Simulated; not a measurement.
# SnI3: structure types compared, part 3 of 4

Which of 2 starting structures gives the lowest energy for SnI3? Each is relaxed alike.

DFT PBE, scalar-relativistic, plane waves, PAW.

## Step 8: Relaxing again on a mesh for the new cell (candidate B)

File input.yaml:

```yaml
crystal:
  lattice:
    - [0.0, 4.110772897, 4.110772897]
    - [4.110772897, 0.0, 4.110772897]
    - [4.110772897, 4.110772897, 0.0]
  atoms:
    - { symbol: Sn, position: [0.0, 0.0, 0.0] }
    - { symbol: I, position: [0.5, 0.5, 0.5] }
    - { symbol: I, position: [0.25, 0.25, 0.25] }
    - { symbol: I, position: [0.75, 0.75, 0.75] }
basis:
  ecutwfc: 420
kpoints:
  mp_grid: { grid: [10, 10, 10] }
hamiltonian:
  xc: pbe
scf:
  occupations: { method: gaussian, width: 0.1 }
output:
  forces: true
  stress: true
  eigenvalues: true
relax:
  adjacent_minimum: "off"
  f_tol: 0.01
  max_steps: 80
  cell: { stress_tol: 0.05 }
```

Started as:

```
> dft run input.yaml --threads 1 --pin off --max-ram 2560MiB --backend cpu --events-out ev --progress --plain --runs-dir out
```

Output, cut to the lines that bear on the results:

```text
Warning: RAYON_NUM_THREADS=1 ignored (pool sized by the plan → 1); use --threads N
[...]
Pseudopotentials: kind: paw
Pseudopotential: Sn, paw, valence charge 14, recommended cutoff 420 eV (normal), Sn.paw
Pseudopotential: I, paw, valence charge 17, recommended cutoff 420 eV (normal), I.paw
Functional definition: PBE
[...]
Crystal: 4 atoms, lattice volume = 138.931 Å³
[...]
  cell:  # Å, volume = 138.9314 Å³
    - [0.0, 4.110772897, 4.110772897]
    - [4.110772897, 0.0, 4.110772897]
    - [4.110772897, 4.110772897, 0.0]
  atoms:
    - { symbol: Sn, position: [0.0, 0.0, 0.0] }
    - { symbol: I, position: [0.49999999999999994, 0.49999999999999994, 0.49999999999999994] }
    - { symbol: I, position: [0.24999999999999997, 0.24999999999999997, 0.24999999999999997] }
    - { symbol: I, position: [0.7499999999999999, 0.7499999999999999, 0.7499999999999999] }
```

It took 48 s on 1 thread of Intel Xeon Platinum 8259CL at 2.50GHz (Skylake/Cascade Lake), shared host; peak memory 0.58 GiB.

Step by step:

| step | energy from step 1 (eV/cell) | largest force component (eV/Å) | pressure (GPa) | volume (Å³) |
| --- | --- | --- | --- | --- |
| 1 | 0.0000 | 0.0000 | 0.00 | 138.93 |
| 2 | 0.0000 | 0.0000 | 0.00 | 138.93 |

Step 1 is the start. Step 2 repeats the geometry before it on a plane-wave basis chosen anew for that cell, so its energy need not be comparable with the rows above.

Lengths and angles in the start's conventional setting:

|  | before | after | change |
| --- | --- | --- | --- |
| a (Å) | 8.222 | 8.222 | 0.0 % |
| b (Å) | 8.222 | 8.222 | 0.0 % |
| c (Å) | 8.222 | 8.222 | 0.0 % |
| volume (Å³/atom) | 34.73 | 34.73 | 0.0 % |
| shortest distance (Å) | 3.560 | 3.560 | 0.0 % |
| space group (0.01 Å) | Fm-3m | Fm-3m | same |

The run keeps the 48 symmetry operations of the start, so it could not have lowered the symmetry.

## Step 9: Changed: ecutwfc 44.1 Ry

input.yaml, as its differences from that of step 8:

```diff
@@ -11,3 +11,3 @@
 basis:
-  ecutwfc: 420
+  ecutwfc: "44.1 Ry"
 kpoints:
@@ -20,8 +20,3 @@
   forces: true
+  eigenvalues: true
   stress: true
-  eigenvalues: true
-relax:
-  adjacent_minimum: "off"
-  f_tol: 0.01
-  max_steps: 80
-  cell: { stress_tol: 0.05 }
```

Started as:

```
> dft run input.yaml --threads 1 --pin off --max-ram 2560MiB --backend cpu --events-out ev --progress --plain --runs-dir out
```

Output:

```text
Warning: RAYON_NUM_THREADS=1 ignored (pool sized by the plan → 1); use --threads N
[... 9 set-up lines as earlier in the session ...]
Crystal: 4 atoms, lattice volume = 138.931 Å³
Basis set: ecut = 600.0110667240353 eV, 4645 PW (Γ), exchange–correlation on 96×96×96 points (8 copies of the dense FFT grid, shifted against one another)
Bands: 39, of which v1, the nominal top of the filled ones, is band 33 counted from 1 (32 counted from 0)
[... 1 set-up line as earlier in the session ...]
Space group: Fm-3m (ITA 225), of the structure as read, at distance tolerance 5.2e-5 Å
k-points: 47 of 1000
[... 8 set-up lines as earlier in the session ...]
SCF iter   1: F=—  HF=-28562.778506 eV  |F-HF|=—  |Δ(HF+E_count)|=         —  Δρ=2.35e-3  dr2=2.70e-2  ethr=1.77e-3  ⟨swp⟩=10.1  Hψ=8602  notcnv=0
preconditioner: auto → Kerker (q_TF=auto, 2.404 Å⁻¹)  [metal: Δε(μ)=0.002 eV  Ē_g=8.854 eV  σ=0.100 eV  W_gap=0.01  n_scr=26 (ndim 8)  ℏωp=15.8 eV  f_vac=0.000  D(μ)=7.53/eV (n_scr^D=64)]
SCF iter   2: F=—  HF=-28562.772520 eV  |F-HF|=—  |Δ(HF+E_count)|=   5.99e-3  Δρ=1.45e-3  dr2=1.11e-2  ethr=4.16e-5  ⟨swp⟩=2.6  Hψ=3453  notcnv=0  defer=2
SCF iter   3: F=—  HF=-28562.770332 eV  |F-HF|=—  |Δ(HF+E_count)|=   2.19e-3  Δρ=6.07e-4  dr2=6.11e-4  ethr=1.71e-5  ⟨swp⟩=2.1  Hψ=2431  notcnv=0  defer=2
SCF iter   4: F=—  HF=-28562.769946 eV  |F-HF|=—  |Δ(HF+E_count)|=   3.86e-4  Δρ=3.09e-4  dr2=1.70e-4  ethr=9.40e-7  ⟨swp⟩=2.0  Hψ=3286  notcnv=0  defer=2
SCF iter   5: F=—  HF=-28562.769923 eV  |F-HF|=—  |Δ(HF+E_count)|=   2.28e-5  Δρ=9.30e-5  dr2=1.43e-5  ethr=2.61e-7  ⟨swp⟩=2.0  Hψ=3308  notcnv=0  defer=2
SCF iter   6: F=—  HF=-28562.769883 eV  |F-HF|=—  |Δ(HF+E_count)|=   4.06e-5  Δρ=2.21e-5  dr2=7.62e-7  ethr=2.21e-8  ⟨swp⟩=2.0  Hψ=3303  notcnv=0  defer=2
SCF iter   7: F=-28562.769883 eV  HF=-28562.769882 eV  |F-HF|=5.73e-8  |Δ(HF+E_count)|=   1.34e-7  Δρ=6.64e-6  dr2=7.42e-8  ethr=1.54e-10  ⟨swp⟩=12.4  Hψ=8716  notcnv=0
SCF 1 converged in 7 iterations: F = -28562.769883 eV  dr2 = 7.42e-8
SCF converged after 7 iterations
Free energy (F): -28562.769883 eV
Harris-Foulkes:  -28562.769882 eV  (|F-HF|=5.73e-8)
Internal energy: -28562.732307 eV  (E = F + TS)
E sigma→0 (E₀):  -28562.751095 eV
Entropy (-TS):   -0.037576 eV (-9.394 meV/atom)
Fermi energy:    7.544123 eV
--- Per-component energies (eV) ---
  E_band       = -1182.461480
  E_kinetic    = 748.596724
  E_local      = -6260.123264  (includes V_loc(G=0)·N_el)
  E_nonlocal   = -308.629562
  E_hartree    = 3354.384411
  E_xc         = -766.076959
  E_vxc        = -480.310393  (∫ρ·V_xc dr)
  E_paw        = -18576.610969  (= ΣΔE_a)
  E_vpaw       = -1590.760476  (= ΣTr[D̂ρ^β])
  E_aug_tail   = -0.000087  (compensation charges beyond the density's cutoff)
  E_ewald      = -6754.272601
  E_smearing   = -0.037576  (= −TS)
  E_closure    = -0.000000  (closes the sum)
  Σ components = -28562.769883   (vs F -28562.769883, Δ=0.00e0)
--- Forces (eV/Å), atoms counted from 1 ---
  atom   1  Sn    -0.00000000     0.00000000    -0.00000000
  atom   2  I      0.00000000    -0.00000000    -0.00000000
  atom   3  I      0.00000000     0.00000000     0.00000000
  atom   4  I      0.00000000     0.00000000    -0.00000000
  max |Σ_I F_I| component: 1.97e-17 eV/Å
--- Stress (GPa, compression-positive) ---
       -0.006948      -0.000000      -0.000000
       -0.000000      -0.006948       0.000000
       -0.000000       0.000000      -0.006948
  P = ⅓ Tr σ = -0.0069 GPa (-0.069 kbar)
--- Band table (eV; the first three rows and the last of 47) ---
  k-point 0: bands = ["-37.0868", "-37.0868", "-37.0854", "-37.0854", "-37.0848", "-37.0848", "-37.0848", "-37.0844", "-37.0844", "-37.0844", "-36.7792", "-36.7792", "-36.7788", "-36.7788", "-36.7788", "-14.3036", "-14.3036", "-14.3006", "-14.3006", "-14.3006", "-5.5817", "-4.1609", "-3.4833", "1.7282", "4.7852", "4.7852", "4.7852", "4.9604", "4.9604", "4.9604", "6.1142", "6.1142", "6.1142", "10.2128", "10.2128", "10.2128", "11.8663", "11.8663", "15.6790"]
  k-point 1: bands = ["-37.0868", "-37.0868", "-37.0854", "-37.0854", "-37.0848", "-37.0848", "-37.0848", "-37.0844", "-37.0844", "-37.0844", "-36.7792", "-36.7792", "-36.7788", "-36.7788", "-36.7788", "-14.3036", "-14.3036", "-14.3006", "-14.3006", "-14.3006", "-5.5438", "-4.1791", "-3.5176", "1.6544", "4.4343", "4.6364", "4.6364", "5.0539", "5.0539", "5.3251", "6.1925", "6.1925", "6.4759", "9.8958", "10.1585", "10.1585", "12.0673", "12.0673", "15.9617"]
  k-point 2: bands = ["-37.0867", "-37.0867", "-37.0855", "-37.0855", "-37.0847", "-37.0847", "-37.0847", "-37.0845", "-37.0845", "-37.0844", "-36.7792", "-36.7792", "-36.7788", "-36.7788", "-36.7788", "-14.3036", "-14.3036", "-14.3007", "-14.3005", "-14.3005", "-5.4334", "-4.2352", "-3.6108", "1.4573", "4.2152", "4.4556", "4.4556", "5.0600", "5.0600", "5.8683", "6.4504", "6.4504", "7.0602", "9.3485", "10.0108", "10.0108", "12.6202", "12.6202", "16.4551"]
  k-point 46: bands = ["-37.0866", "-37.0864", "-37.0858", "-37.0856", "-37.0847", "-37.0846", "-37.0846", "-37.0846", "-37.0845", "-37.0845", "-36.7792", "-36.7792", "-36.7788", "-36.7788", "-36.7788", "-14.3037", "-14.3035", "-14.3009", "-14.3005", "-14.3001", "-4.6022", "-4.5058", "-4.3011", "0.6329", "3.8226", "4.0084", "4.4950", "4.7817", "6.5244", "6.6211", "7.1763", "7.3378", "7.8086", "9.5318", "9.7889", "9.9510", "14.0845", "14.3380", "14.5602"]
```

Run time: 25 s. Hardware: 1 thread of Intel Xeon Platinum 8259CL at 2.50GHz (Skylake/Cascade Lake), shared host; peak memory 0.7 GiB.

| run | ending | energy change | pressure (GPa) | gap (eV) | force (eV/Å) | cycles | time |
| --- | --- | --- | --- | --- | --- | --- | --- |
| step 8 | converged | 0 | 0.0 | 0.00 | 0.00 | - | 48 s |
| variant | converged | -0.9 meV/atom | 0.0 | 0.00 | 0.00 | 7 | 25 s |

Changing the cutoff moves the energy by -0.9 meV/atom. More plane waves (600.011 against 420 eV) lower the energy, so the reference carries about that much basis error.

## Step 10: Reference for the rattle test (candidate B)

File input.yaml:

```yaml
crystal:
  lattice:
    - [0.0, -4.110772897, -4.110772897]
    - [-4.110772897, 0.0, -4.110772897]
    - [4.110772897, 4.110772897, -8.221545794]
  atoms:
    - { symbol: Sn, position: [0.0, 0.0, 0.0] }
    - { symbol: Sn, position: [0.5, 0.5, 0.5] }
    - { symbol: I, position: [0.25, 0.25, 0.25] }
    - { symbol: I, position: [0.75, 0.75, 0.75] }
    - { symbol: I, position: [0.625, 0.625, 0.125] }
    - { symbol: I, position: [0.125, 0.125, 0.625] }
    - { symbol: I, position: [0.875, 0.875, 0.375] }
    - { symbol: I, position: [0.375, 0.375, 0.875] }
basis:
  ecutwfc: 420
kpoints:
  mp_grid: { grid: [6, 6, 6] }
hamiltonian:
  xc: pbe
scf:
  occupations: { method: gaussian, width: 0.1 }
output:
  forces: true
  stress: true
  eigenvalues: true
```

Started as:

```
> dft run input.yaml --threads 1 --pin off --max-ram 2560MiB --backend cpu --events-out ev --progress --plain --runs-dir out
```

Output, cut to the lines that bear on the results:

```text
[...]
SCF converged after 8 iterations
Free energy (F): -57125.541462 eV
[...]
E sigma→0 (E₀):  -57125.505555 eV
Entropy (-TS):   -0.071815 eV (-8.977 meV/atom)
Fermi energy:    7.549317 eV
[...]
--- Forces (eV/Å), atoms counted from 1 ---
  atom   1  Sn     0.00000000     0.00000000    -0.00000000
  atom   2  Sn     0.00000000    -0.00000000     0.00000000
  atom   3  I      0.00000000     0.00000000     0.00000000
[...]
  atom   5  I      0.00590143     0.00590143    -0.00590143
  atom   6  I      0.00590143     0.00590143    -0.00590143
  atom   7  I     -0.00590143    -0.00590143     0.00590143
  atom   8  I     -0.00590143    -0.00590143     0.00590143
[...]
--- Stress (GPa, compression-positive) ---
       -0.021297       0.036370      -0.036370
        0.036370      -0.021297      -0.036370
       -0.036370      -0.036370      -0.021297
  P = ⅓ Tr σ = -0.0213 GPa (-0.213 kbar)
--- Band table (eV; the first three rows and the last of 32) ---
[...]
```

It took 42 s on 1 thread of Intel Xeon Platinum 8259CL at 2.50GHz (Skylake/Cascade Lake), shared host; peak memory 0.84 GiB.

The cell is 2 times the relaxed one, so that distortions of longer period can show.

[end of part 3 of 4]
